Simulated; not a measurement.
**AlGeNH (sextet): trial inputs and their diagnosis**

2 inputs are run for AlGeNH (sextet) as typed; the log has to tell whether the result can be used and what must change.

Program: an electronic-structure code, Gaussian basis. Level of theory: the settings change from run to run. These are calculated values, not measurements.

32 further runs of the same task are left out: 16 that didn't finish, 16 set aside as unsound or not needed. Runs told in other sessions of the task aren't counted.

### 1 What is computed

The geometry is a PBE0/def2-TZVP stationary point (not a proven minimum) of the parent state, kept for this charge and spin. No spin-orbit coupling is included. The filled d shell of Ge may be among the frozen orbitals whatever the setting's name suggests.

4 atoms, charge 0, spin multiplicity 6.

Atoms are counted from 1 here; the program's logs count them from 0.

Bond lengths: Al1–N2 1.811 Å, Al1–H4 1.612 Å, N2–Ge3 1.878 Å. Angles: N2–Al1–H4 112.4°, Al1–N2–Ge3 159.7°.

### 2 Input 1

Contents of in.yaml:

```yaml
crystal:
  periodic: [false, false, false]
  atoms:
    - {symbol: Al, position_ang: [0.000000, -0.029851, 2.515204]}
    - {symbol: N, position_ang: [0.000000, -0.315813, 0.727167]}
    - {symbol: Ge, position_ang: [0.000000, 0.050623, -1.114506]}
    - {symbol: H, position_ang: [0.000000, 1.539428, 2.885491]}
basis:
  gaussian: {orbitals: cc-pVDZ, fitting: {mean_field: def2-universal-jkfit}}
correlation: {method: fic_mrcisd_q, electrons: outside_noble_gas, active_space: {window: {electrons: 7, orbitals: 7}}}
accuracy: high
magnetization: {spin_polarized: true, initial_magnetization: 5}
```

The run is started by

```sh
$ dft run in.yaml --threads 1 --pin off --events-out ev --progress --plain --max-ram 2393MiB
```

What it wrote:

```text
Error: invalid value for `correlation.active_space`: it starts from restricted Hartree–Fock orbitals; set hamiltonian.xc: hf without magnetization.spin_polarized
```

Run time: 0.03 s. Hardware: 1 thread of Intel Xeon at 2.80GHz, shared host.

What is wrong: The run was refused. An active space is asked on unrestricted orbitals. Cure: drop spin_polarized: true.

### 3 Input 2

Contents of in.yaml:

```yaml
crystal:
  periodic: [false, false, false]
  atoms:
    - {symbol: Al, position_ang: [0.000000, -0.029851, 2.515204]}
    - {symbol: N, position_ang: [0.000000, -0.315813, 0.727167]}
    - {symbol: Ge, position_ang: [0.000000, 0.050623, -1.114506]}
    - {symbol: H, position_ang: [0.000000, 1.539428, 2.885491]}
basis:
  gaussian: {orbitals: def2-SVP}
magnetization: {spin_polarized: false, initial_magnetization: 5}
correlation: {active_space: {window: {electrons: 2, orbitals: 1}}}
accuracy: high
```

Same command.

What it wrote:

```text
Functional definition: HF
  name "HF"
  cite "Fock, Z. Phys. 61, 126 (1930) doi:10.1007/BF01340294"
  parent pbe
  exchange = exact_x
  correlation = 0
1278 factors; integrals over basis functions are off by at most 4.4e-9 eV
mean field evaluation 1: about -64536.1752 eV, gradient 1.4e1 eV
mean field evaluation 2: about -64536.2280 eV, gradient 1.4e1 eV
mean field evaluation 4: about -64538.2946 eV, gradient 4.7e0 eV
mean field evaluation 8: about -64538.6059 eV, gradient 1.1e0 eV
mean field evaluation 16: about -64538.6249 eV, gradient 1.5e-8 eV
mean field evaluation 32: about -64538.4139 eV, gradient 9.3e-9 eV
mean field evaluation 64: about -64538.0175 eV, gradient 1.5e0 eV
mean field evaluation 96: about -64538.6246 eV, gradient 6.5e-2 eV
mean field evaluation 128: about -64538.3737 eV, gradient 9.1e-1 eV
mean field evaluation 160: about -64536.1775 eV, gradient 1.4e1 eV
mean field -64538.62486315 eV, -2371.7507178695 hartree, gradient 1.6e-8 eV, S^2 8.750000; 11 other end points of the search recorded, 0 dependent functions left out
reference -64538.62486315 eV, -2371.7507178695 hartree; 29, 24 occupied and 40, 45 virtual orbitals, 1278 factors
Error: 2 electrons in 1 orbitals form no window around the highest filled level of the reference
```

Run time: 11 s. Hardware: 1 thread of Intel Xeon at 2.80GHz, shared host.

Diagnosis: The run stopped with an error. The active window can't be built from these electrons and orbitals. Cure: choose counts that fit the spin, the electrons and the basis.

### 4 How the runs ended

```csv
input,level,ended,cause,time
1,"MRCISD+Q(7,7)/cc-pVDZ",refused,an active space is asked on unrestricted orbitals,0.03 s
2,"CASSCF(2,1)/def2-SVP",stopped by an error,the active window can't be built from these electrons and orbitals,11 s
```

1 refused, 1 stopped by an error.
